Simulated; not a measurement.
# C₂H₅BN₂: a spread of methods and bases

Aim: run C₂H₅BN₂ under a spread of inputs, and see what each costs and gives.

Computed with an electronic-structure code, Gaussian basis. Level: the settings change from run to run.

### Step 1. The geometry

The geometry comes from an earlier relaxation with PBE0-D4 in a triple-zeta def2 set; it is a stationary point, not always the lowest conformer.

SMILES `NC1=NCB1`, 10 atoms, charge 0, spin multiplicity 1.

Atoms are counted from 1 here; the program's logs count them from 0.

Bond lengths: N1–C2 1.328 Å, N1–H6 1.007 Å, N1–H7 1.002 Å, C2–N3 1.321 Å, C2–B5 1.509 Å, N3–C4 1.500 Å, C4–B5 1.556 Å, C4–H8 1.089 Å, C4–H9 1.087 Å, B5–H10 1.194 Å. Angles: C2–N1–H6 119.7°, C2–N1–H7 120.2°, H6–N1–H7 118.6°, N1–C2–N3 126.6°, N1–C2–B5 149.8°, N3–C2–B5 79.3°, C2–N3–C4 99.8°, N3–C4–B5 72.7°, N3–C4–H8 113.1°, N3–C4–H9 111.8°, B5–C4–H8 119.9°, B5–C4–H9 120.8°, H8–C4–H9 111.8°, C2–B5–C4 89.6°, C2–B5–H10 127.7°, C4–B5–H10 131.6°.

### Step 2. LC-wPBE/6-31G

in.yaml reads:

```yaml
crystal:
  periodic: [false, false, false]
  atoms:
    - {symbol: N, position_ang: [0.384095, -1.556978, -1.054450]}
    - {symbol: C, position_ang: [0.194038, -0.472869, -0.312104]}
    - {symbol: N, position_ang: [-0.960415, -0.029884, 0.153471]}
    - {symbol: C, position_ang: [-0.464045, 0.911928, 1.209684]}
    - {symbol: B, position_ang: [0.561541, 0.947807, 0.039622]}
    - {symbol: H, position_ang: [-0.399385, -2.145750, -1.287811]}
    - {symbol: H, position_ang: [1.244230, -1.682288, -1.553561]}
    - {symbol: H, position_ang: [-1.129440, 1.758376, 1.374910]}
    - {symbol: H, position_ang: [-0.232890, 0.394346, 2.136596]}
    - {symbol: H, position_ang: [0.885471, 1.824009, -0.703357]}
basis:
  gaussian: {orbitals: 6-31G}
hamiltonian: {xc: {name: LC-wPBE}}
output: {forces: true}
```

Run with:

```sh
> dft run in.yaml --threads 2 --pin off --events-out ev --progress --plain --max-ram 4352MiB
```

The log of the run:

```text
Functional definition: LC-wPBE
  name "LC-wPBE"
  cite "Vydrov & Scuseria, J. Chem. Phys. 125, 234109 (2006) doi:10.1063/1.2409292"
  cite "Heyd & Scuseria, J. Chem. Phys. 120, 7274 (2004) doi:10.1063/1.1668634"
  cite "Ernzerhof & Perdew, J. Chem. Phys. 109, 3313 (1998) doi:10.1063/1.476928"
  cite "Perdew, Burke & Ernzerhof, Phys. Rev. Lett. 77, 3865 (1996) doi:10.1103/PhysRevLett.77.3865"
  parent pbe
  parameter omega = 0.4/bohr
  exchange = pbe_x_sr(omega) + exact_x_lr(omega)
  correlation = pbe_c
804 factors; integrals over basis functions are off by at most 2.1e-4 eV
311 factors; integrals over basis functions are off by at most 1.4e-5 eV
mean field evaluation 1: about -5800.7346 eV, gradient 3.7e1 eV
mean field evaluation 2: about -5801.5049 eV, gradient 3.4e1 eV
mean field evaluation 4: about -5803.9079 eV, gradient 2.5e0 eV
mean field evaluation 8: about -5803.9035 eV, gradient 5.5e-2 eV
mean field evaluation 16: about -5803.9036 eV, gradient 1.7e-5 eV
mean field -5803.90356648 eV, -213.2895220411 hartree, gradient 1.7e-5 eV, S^2 0.000000; 0 other end points of the search recorded, 0 dependent functions left out
the calculation of the forces begins
reference -5803.90356649 eV, -213.2895220413 hartree; 18, 18 occupied and 37, 37 virtual orbitals, 804 factors
Total energy: -5803.90356649 eV, -213.2895220413 hartree
Atom 0 at     0.384095    -1.556978    -1.054450 Å, force     0.025857    -0.044025    -0.489616 eV/Å
Atom 1 at     0.194038    -0.472869    -0.312104 Å, force     0.647331    -0.293696    -0.049173 eV/Å
Atom 2 at    -0.960415    -0.029884     0.153471 Å, force    -1.402955    -0.391962     0.087461 eV/Å
Atom 3 at    -0.464045     0.911928     1.209684 Å, force    -0.094881     0.493387     0.455060 eV/Å
Atom 4 at     0.561541     0.947807     0.039622 Å, force     0.604724     0.505980    -0.203691 eV/Å
Atom 5 at    -0.399385    -2.145750    -1.287811 Å, force    -0.004652    -0.092538     0.066921 eV/Å
Atom 6 at     1.244230    -1.682288    -1.553561 Å, force     0.094503    -0.118166     0.020144 eV/Å
Atom 7 at    -1.129440     1.758376     1.374910 Å, force     0.072770    -0.034945     0.028333 eV/Å
Atom 8 at    -0.232890     0.394346     2.136596 Å, force     0.022926     0.029445    -0.013004 eV/Å
Atom 9 at     0.885471     1.824009    -0.703357 Å, force     0.034378    -0.053481     0.097564 eV/Å
Dipole moment:     0.356510    -0.407309    -0.257138 e Å
```

It took 1.5 s on 2 threads of Arm Neoverse V1, shared host.

Largest force 1.459 eV/Å, dipole 2.88 D.

### Step 3. PBEsol/def2-SVP

This run has D3(BJ) dispersion, high accuracy, the search for lower states set to full.

in.yaml: that of step 2 with these lines changed.

```diff
@@ -14,4 +14,6 @@
 basis:
-  gaussian: {orbitals: 6-31G}
-hamiltonian: {xc: {name: LC-wPBE}}
+  gaussian: {orbitals: def2-SVP}
+hamiltonian: {xc: {name: PBEsol}, dispersion: d3bj}
+accuracy: high
+scf: {lower_state_search: full}
 output: {forces: true}
```

Launched as before.

The log of the run:

```text
Functional definition: PBEsol
  name "PBEsol"
  cite "Perdew et al., Phys. Rev. Lett. 100, 136406 (2008) doi:10.1103/PhysRevLett.100.136406"
  cite "Perdew, Burke & Ernzerhof, Phys. Rev. Lett. 77, 3865 (1996) doi:10.1103/PhysRevLett.77.3865"
  parent pbesol
  exchange = pbesol_x
  correlation = pbesol_c
2346 factors; integrals over basis functions are off by at most 3.4e-9 eV
mean field evaluation 1: about -5765.7750 eV, gradient 6.1e1 eV
mean field evaluation 2: about -5765.7675 eV, gradient 6.1e1 eV
mean field evaluation 4: about -5772.7605 eV, gradient 2.9e1 eV
mean field evaluation 8: about -5774.8145 eV, gradient 4.0e-1 eV
mean field evaluation 16: about -5774.8137 eV, gradient 7.3e-5 eV
mean field -5774.81365267 eV, -212.2204874262 hartree, gradient 8.0e-8 eV, S^2 0.000000; 0 other end points of the search recorded, 0 dependent functions left out
the calculation of the forces begins
reference -5774.81365604 eV, -212.2204875500 hartree; 18, 18 occupied and 77, 77 virtual orbitals, 2346 factors
Total energy: -5774.87846334 eV, -212.2228691746 hartree
Atom 0 at     0.384095    -1.556978    -1.054450 Å, force     0.028792     0.242921     0.341995 eV/Å
Atom 1 at     0.194038    -0.472869    -0.312104 Å, force     0.552589    -0.387142    -0.218748 eV/Å
Atom 2 at    -0.960415    -0.029884     0.153471 Å, force    -0.664253     0.385467     0.244710 eV/Å
Atom 3 at    -0.464045     0.911928     1.209684 Å, force    -0.046923    -0.165985    -0.379880 eV/Å
Atom 4 at     0.561541     0.947807     0.039622 Å, force     0.174738    -0.149874     0.242227 eV/Å
Atom 5 at    -0.399385    -2.145750    -1.287811 Å, force    -0.636776    -0.490890    -0.175245 eV/Å
Atom 6 at     1.244230    -1.682288    -1.553561 Å, force     0.712650    -0.114782    -0.400442 eV/Å
Atom 7 at    -1.129440     1.758376     1.374910 Å, force    -0.398740     0.543413     0.133173 eV/Å
Atom 8 at    -0.232890     0.394346     2.136596 Å, force     0.174500    -0.320852     0.594870 eV/Å
Atom 9 at     0.885471     1.824009    -0.703357 Å, force     0.103424     0.457724    -0.382660 eV/Å
Dipole moment:     0.223698    -0.518730    -0.286885 e Å
```

Run time: 5.5 s. Hardware: 2 threads of Arm Neoverse V1, shared host.

Largest force 0.825 eV/Å, dipole 3.04 D.

### Step 4. SPW92/x2c-TZVPPall

This run has density fitting with cc-pVTZ-jkfit, relativity set to scalar.

in.yaml: that of step 3 with these lines changed.

```diff
@@ -14,6 +14,4 @@
 basis:
-  gaussian: {orbitals: def2-SVP}
-hamiltonian: {xc: {name: PBEsol}, dispersion: d3bj}
-accuracy: high
-scf: {lower_state_search: full}
+  gaussian: {orbitals: x2c-TZVPPall, fitting: {mean_field: cc-pVTZ-jkfit}}
+hamiltonian: {xc: {name: SPW92}, pseudopotentials: {relativity: scalar}}
 output: {forces: true}
```

Launched as before.

The log of the run:

```text
Functional definition: SPW92
  name "SPW92"
  cite "Dirac, Proc. Camb. Phil. Soc. 26, 376 (1930) doi:10.1017/S0305004100016108"
  cite "Slater, Phys. Rev. 81, 385 (1951) doi:10.1103/PhysRev.81.385"
  cite "Perdew & Wang, Phys. Rev. B 45, 13244 (1992) doi:10.1103/PhysRevB.45.13244"
  exchange = slater_x
  correlation = pw_c
545 factors; integrals over basis functions are off by at most 6.8e-1 eV
mean field evaluation 1: about -5749.4480 eV, gradient 7.9e1 eV
mean field evaluation 2: about -5716.3075 eV, gradient 1.4e2 eV
mean field evaluation 4: about -5762.8448 eV, gradient 1.8e1 eV
mean field evaluation 8: about -5763.4854 eV, gradient 1.9e-1 eV
mean field evaluation 16: about -5763.4867 eV, gradient 5.0e-5 eV
mean field -5763.48671202 eV, -211.8042300352 hartree, gradient 5.0e-5 eV, S^2 0.000000; 0 other end points of the search recorded, 0 dependent functions left out
the calculation of the forces begins
reference -5763.48675054 eV, -211.8042314508 hartree; 18, 18 occupied and 207, 207 virtual orbitals, 545 factors
Total energy: -5763.48675054 eV, -211.8042314508 hartree
Relativity: scalar
Atom 0 at     0.384095    -1.556978    -1.054450 Å, force    -0.064889     0.543287     0.452194 eV/Å
Atom 1 at     0.194038    -0.472869    -0.312104 Å, force     0.207522    -0.141489    -0.176488 eV/Å
Atom 2 at    -0.960415    -0.029884     0.153471 Å, force     0.014400     0.223533     0.158246 eV/Å
Atom 3 at    -0.464045     0.911928     1.209684 Å, force    -0.008307    -0.154332    -0.418083 eV/Å
Atom 4 at     0.561541     0.947807     0.039622 Å, force    -0.076364    -0.329851     0.169256 eV/Å
Atom 5 at    -0.399385    -2.145750    -1.287811 Å, force    -0.426219    -0.310762    -0.097374 eV/Å
Atom 6 at     1.244230    -1.682288    -1.553561 Å, force     0.446838    -0.063546    -0.238934 eV/Å
Atom 7 at    -1.129440     1.758376     1.374910 Å, force    -0.179247     0.239591     0.041186 eV/Å
Atom 8 at    -0.232890     0.394346     2.136596 Å, force     0.093300    -0.154217     0.235757 eV/Å
Atom 9 at     0.885471     1.824009    -0.703357 Å, force    -0.007033     0.147785    -0.125761 eV/Å
Dipole moment:     0.261942    -0.470560    -0.267479 e Å
```

Run time: 2.2 s. Hardware: 2 threads of Arm Neoverse V1, shared host.

Largest force 0.710 eV/Å, dipole 2.89 D.

### Step 5. PBE0-DH/x2c-TZVPPall

Set apart from the defaults: atoms shaken by 0.15 Å.

in.yaml reads:

```yaml
crystal:
  periodic: [false, false, false]
  atoms:
    - {symbol: N, position_ang: [0.501859, -1.498748, -0.944915]}
    - {symbol: C, position_ang: [0.118614, -0.615759, -0.367997]}
    - {symbol: N, position_ang: [-0.932196, -0.503477, -0.072770]}
    - {symbol: C, position_ang: [-0.491490, 0.863675, 1.492020]}
    - {symbol: B, position_ang: [0.615676, 0.922181, -0.162797]}
    - {symbol: H, position_ang: [-0.640822, -1.934658, -1.208499]}
    - {symbol: H, position_ang: [1.450082, -1.634554, -1.652542]}
    - {symbol: H, position_ang: [-0.981445, 1.865134, 1.473578]}
    - {symbol: H, position_ang: [-0.515716, 0.237742, 2.184147]}
    - {symbol: H, position_ang: [0.638056, 2.068322, -0.693585]}
basis:
  gaussian: {orbitals: x2c-TZVPPall}
hamiltonian: {xc: {name: PBE0-DH}}
output: {forces: true}
```

Same command.

The log of the run:

```text
Functional definition: PBE0-DH
  name "PBE0-DH"
  cite "Brémond & Adamo, J. Chem. Phys. 135, 024106 (2011) doi:10.1063/1.3604569"
  cite "Perdew, Burke & Ernzerhof, Phys. Rev. Lett. 77, 3865 (1996) doi:10.1103/PhysRevLett.77.3865"
  parameter a = 1/2
  parameter c = 1/8
  exchange = (1 - a)*pbe_x + a*exact_x
  correlation = (1 - c)*pbe_c + c*(mp2_os + mp2_ss)
1346 factors; integrals over basis functions are off by at most 1.0e-3 eV
mean field evaluation 1: about -5784.1700 eV, gradient 6.8e1 eV
mean field evaluation 2: about -5784.3484 eV, gradient 6.8e1 eV
mean field evaluation 4: about -5793.4799 eV, gradient 2.1e1 eV
mean field evaluation 8: about -5794.5898 eV, gradient 7.5e-1 eV
mean field evaluation 16: about -5794.5998 eV, gradient 3.8e-3 eV
mean field -5794.59976809 eV, -212.9476137566 hartree, gradient 2.1e-6 eV, S^2 0.000000; 0 other end points of the search recorded, 0 dependent functions left out
5 core orbitals not correlated: weight in the atoms' cores, before any rotation towards them, 1.000 or more for the frozen orbitals, at most 0.000 for the correlated occupied ones
reference -5794.59978905 eV, -212.9476145268 hartree; 13, 13 occupied and 207, 207 virtual orbitals, 1346 factors
second order -29.32651172 eV of doubles, -0.00000000 eV of singles
the calculation of the forces begins
Total energy: -5798.26560302 eV, -213.0823307053 hartree
Relativity: scalar
Atom 0 at     0.501859    -1.498748    -0.944915 Å, force     7.235968   -19.641697   -15.077754 eV/Å
Atom 1 at     0.118614    -0.615759    -0.367997 Å, force    14.813339    15.799188     3.537020 eV/Å
Atom 2 at    -0.932196    -0.503477    -0.072770 Å, force   -20.745403     6.194198     8.805511 eV/Å
Atom 3 at    -0.491490     0.863675     1.492020 Å, force     2.261248     6.228940   -11.526146 eV/Å
Atom 4 at     0.615676     0.922181    -0.162797 Å, force    -3.368159    -0.680993     4.323088 eV/Å
Atom 5 at    -0.640822    -1.934658    -1.208499 Å, force     4.392694    -0.183963     0.163889 eV/Å
Atom 6 at     1.450082    -1.634554    -1.652542 Å, force    -4.196702     0.914568     3.019221 eV/Å
Atom 7 at    -0.981445     1.865134     1.473578 Å, force    -0.316193    -1.445666     0.521393 eV/Å
Atom 8 at    -0.515716     0.237742     2.184147 Å, force    -0.192356    -5.416906     5.985633 eV/Å
Atom 9 at     0.638056     2.068322    -0.693585 Å, force     0.115563    -1.767667     0.248145 eV/Å
Dipole moment:     0.389044    -0.070770    -0.251639 e Å
```

Wall time 23 s (2 threads of Arm Neoverse V1, shared host); peak memory 0.72 GiB.

Largest force 25.797 eV/Å, dipole 2.25 D.

### Step 6. r2SCAN/ANO-RCC-VTZP

This run has atoms shaken by 0.08 Å, D3(BJ) with three-body dispersion, high accuracy.

in.yaml reads:

```yaml
crystal:
  periodic: [false, false, false]
  atoms:
    - {symbol: N, position_ang: [0.266520, -1.572341, -0.988522]}
    - {symbol: C, position_ang: [0.280460, -0.450148, -0.258040]}
    - {symbol: N, position_ang: [-0.874269, 0.048347, 0.082859]}
    - {symbol: C, position_ang: [-0.441243, 0.780923, 1.287741]}
    - {symbol: B, position_ang: [0.440128, 0.847681, -0.076409]}
    - {symbol: H, position_ang: [-0.456572, -2.101814, -1.234437]}
    - {symbol: H, position_ang: [1.206037, -1.750490, -1.669691]}
    - {symbol: H, position_ang: [-1.145381, 1.685523, 1.333081]}
    - {symbol: H, position_ang: [-0.197589, 0.420321, 2.102604]}
    - {symbol: H, position_ang: [0.903101, 1.795005, -0.533516]}
basis:
  gaussian: {orbitals: ANO-RCC-VTZP}
hamiltonian: {xc: {name: r2SCAN}, dispersion: d3bjatm}
accuracy: high
```

The command is unchanged.

The log of the run:

```text
Functional definition: r2SCAN
  name "r2SCAN"
  cite "Furness, Kaplan, Ning, Perdew & Sun, J. Phys. Chem. Lett. 11, 8208 (2020) doi:10.1021/acs.jpclett.0c02405"
  cite "Furness, Kaplan, Ning, Perdew & Sun, J. Phys. Chem. Lett. 11, 9248 (2020) doi:10.1021/acs.jpclett.0c03077"
  parent r2scan
  parameter k0 = 0.174
  parameter k1 = 0.065
  parameter a1 = 4.9479
  exchange = r2scan_x(k0 = k0, k1 = k1, a1 = a1)
  correlation = r2scan_c
4226 factors; integrals over basis functions are off by at most 2.9e-9 eV
mean field evaluation 1: about -5798.3886 eV, gradient 6.9e1 eV
mean field evaluation 2: about -5784.1497 eV, gradient 1.0e2 eV
mean field evaluation 4: about -5808.8228 eV, gradient 1.1e1 eV
mean field evaluation 8: about -5809.0863 eV, gradient 3.6e-1 eV
mean field evaluation 16: about -5809.0866 eV, gradient 2.5e-5 eV
mean field -5809.08656018 eV, -213.4799935462 hartree, gradient 2.5e-8 eV, S^2 0.000000; 0 other end points of the search recorded, 0 dependent functions left out
reference -5809.08656230 eV, -213.4799936243 hartree; 18, 18 occupied and 202, 202 virtual orbitals, 4226 factors
Total energy: -5809.13508929 eV, -213.4817769583 hartree
Relativity: scalar
```

It took 1.9 min on 2 threads of Arm Neoverse V1, shared host; peak memory 1.5 GiB.

### Step 7. wB97/aug-cc-pVDZ

in.yaml reads:

```yaml
crystal:
  periodic: [false, false, false]
  atoms:
    - {symbol: N, position_ang: [0.384095, -1.556978, -1.054450]}
    - {symbol: C, position_ang: [0.194038, -0.472869, -0.312104]}
    - {symbol: N, position_ang: [-0.960415, -0.029884, 0.153471]}
    - {symbol: C, position_ang: [-0.464045, 0.911928, 1.209684]}
    - {symbol: B, position_ang: [0.561541, 0.947807, 0.039622]}
    - {symbol: H, position_ang: [-0.399385, -2.145750, -1.287811]}
    - {symbol: H, position_ang: [1.244230, -1.682288, -1.553561]}
    - {symbol: H, position_ang: [-1.129440, 1.758376, 1.374910]}
    - {symbol: H, position_ang: [-0.232890, 0.394346, 2.136596]}
    - {symbol: H, position_ang: [0.885471, 1.824009, -0.703357]}
basis:
  gaussian: {orbitals: aug-cc-pVDZ}
hamiltonian: {xc: {name: wB97}}
output: {forces: true}
```

Launched as before.

The log of the run:

```text
Functional definition: wB97
  name "wB97"
  cite "Chai & Head-Gordon, J. Chem. Phys. 128, 084106 (2008) doi:10.1063/1.2834918"
  cite "Becke, J. Chem. Phys. 107, 8554 (1997) doi:10.1063/1.475007"
  parameter omega = 0.4/bohr
  parameter cx1 = 1.13116
  parameter cx2 = -2.74915
  parameter cx3 = 12.0900
  parameter cx4 = -5.71642
  parameter css1 = -2.55352
  parameter css2 = 11.8926
  parameter css3 = -26.9452
  parameter css4 = 17.0927
  parameter cos1 = 3.99051
  parameter cos2 = -17.0066
  parameter cos3 = 1.07292
  parameter cos4 = 8.88211
  # The coefficients of nought are those of the uniform gas.
  exchange = spin_sum(e_x_unif_sr(omega)*poly(b97_u_x, 1, cx1, cx2, cx3, cx4)) + exact_x_lr(omega)
  correlation = spin_sum(e_c_pw_same_spin*poly(b97_u_same, 1, css1, css2, css3, css4))
      + integral(e_c_pw_opposite_spin*poly(b97_u_opposite, 1, cos1, cos2, cos3, cos4))
1435 factors; their error is unknown
833 factors; integrals over basis functions are off by at most 8.3e-6 eV
mean field evaluation 1: about -5804.6418 eV, gradient 4.8e1 eV
mean field evaluation 2: about -5806.6298 eV, gradient 4.0e1 eV
mean field evaluation 4: about -5809.9759 eV, gradient 2.8e0 eV
mean field evaluation 8: about -5809.9991 eV, gradient 6.3e-2 eV
mean field evaluation 16: about -5809.9375 eV, gradient 2.7e-4 eV
mean field -5809.93745990 eV, -213.5112635342 hartree, gradient 6.2e-5 eV, S^2 0.000000; 0 other end points of the search recorded, 0 dependent functions left out
the calculation of the forces begins
reference -5809.93744032 eV, -213.5112628147 hartree; 18, 18 occupied and 142, 142 virtual orbitals, 1435 factors
Total energy: -5809.93744032 eV, -213.5112628147 hartree
Atom 0 at     0.384095    -1.556978    -1.054450 Å, force     0.048305    -0.486907    -0.335134 eV/Å
Atom 1 at     0.194038    -0.472869    -0.312104 Å, force     0.210939     0.294218     0.346181 eV/Å
Atom 2 at    -0.960415    -0.029884     0.153471 Å, force    -0.411373    -0.004735     0.035114 eV/Å
Atom 3 at    -0.464045     0.911928     1.209684 Å, force     0.115752    -0.006532    -0.077742 eV/Å
Atom 4 at     0.561541     0.947807     0.039622 Å, force     0.013316     0.107664     0.041212 eV/Å
Atom 5 at    -0.399385    -2.145750    -1.287811 Å, force    -0.154940    -0.098837    -0.030947 eV/Å
Atom 6 at     1.244230    -1.682288    -1.553561 Å, force     0.196597    -0.036925    -0.106096 eV/Å
Atom 7 at    -1.129440     1.758376     1.374910 Å, force    -0.169135     0.219504     0.018884 eV/Å
Atom 8 at    -0.232890     0.394346     2.136596 Å, force     0.053139    -0.146309     0.225179 eV/Å
Atom 9 at     0.885471     1.824009    -0.703357 Å, force     0.097400     0.158860    -0.116651 eV/Å
Dipole moment:     0.322507    -0.411249    -0.243999 e Å
```

Run time: 9 s. Hardware: 2 threads of Arm Neoverse V1, shared host.

Largest force 0.593 eV/Å, dipole 2.77 D.

### Step 8. MP2/pcseg-2

Set apart from the defaults: charge -1, multiplicity 2, a point charge of 0.50 e beside it, high accuracy, the search for lower states set to full.

in.yaml: that of step 7 with these lines changed.

```diff
@@ -14,4 +14,8 @@
 basis:
-  gaussian: {orbitals: aug-cc-pVDZ}
-hamiltonian: {xc: {name: wB97}}
-output: {forces: true}
+  gaussian: {orbitals: pcseg-2, point_charges: [{charge: 0.50, position_ang: [4.039, -0.126, -0.470]}]}
+total_charge: -1
+magnetization: {spin_polarized: true, initial_magnetization: 1}
+hamiltonian: {xc: {name: HF}}
+correlation: {method: mp2}
+accuracy: high
+scf: {lower_state_search: full}
```

Same command.

The log of the run:

```text
Functional definition: HF
  name "HF"
  cite "Fock, Z. Phys. 61, 126 (1930) doi:10.1007/BF01340294"
  parent pbe
  exchange = exact_x
  correlation = 0
4039 factors; integrals over basis functions are off by at most 5.3e-9 eV
mean field evaluation 1: about -5772.2307 eV, gradient 2.0e1 eV
mean field evaluation 2: about -5772.2476 eV, gradient 2.0e1 eV
mean field evaluation 4: about -5775.4716 eV, gradient 3.8e0 eV
mean field evaluation 8: about -5775.7683 eV, gradient 3.5e-1 eV
mean field evaluation 16: about -5775.7789 eV, gradient 9.1e-5 eV
mean field evaluation 32: about -5775.4420 eV, gradient 2.3e0 eV
mean field evaluation 64: about -5762.2689 eV, gradient 4.8e1 eV
mean field evaluation 96: about -5775.7789 eV, gradient 1.0e-5 eV
mean field -5775.77894445 eV, -212.2559612450 hartree, gradient 3.3e-8 eV, S^2 0.757172; 9 other end points of the search recorded, 0 dependent functions left out
5 core orbitals not correlated: weight in the atoms' cores, before any rotation towards them, 1.000 or more for the frozen orbitals, at most 0.000 for the correlated occupied ones
reference -5775.77894445 eV, -212.2559612450 hartree; 14, 13 occupied and 201, 202 virtual orbitals, 4039 factors
second order -22.71000899 eV of doubles, -0.00000000 eV of singles
Total energy: -5798.48895344 eV, -213.0905386821 hartree
```

Run time: 57 s. Hardware: 2 threads of Arm Neoverse V1, shared host; peak memory 1.4 GiB.

⟨S²⟩ 0.757.

[end of part 1 of 2]
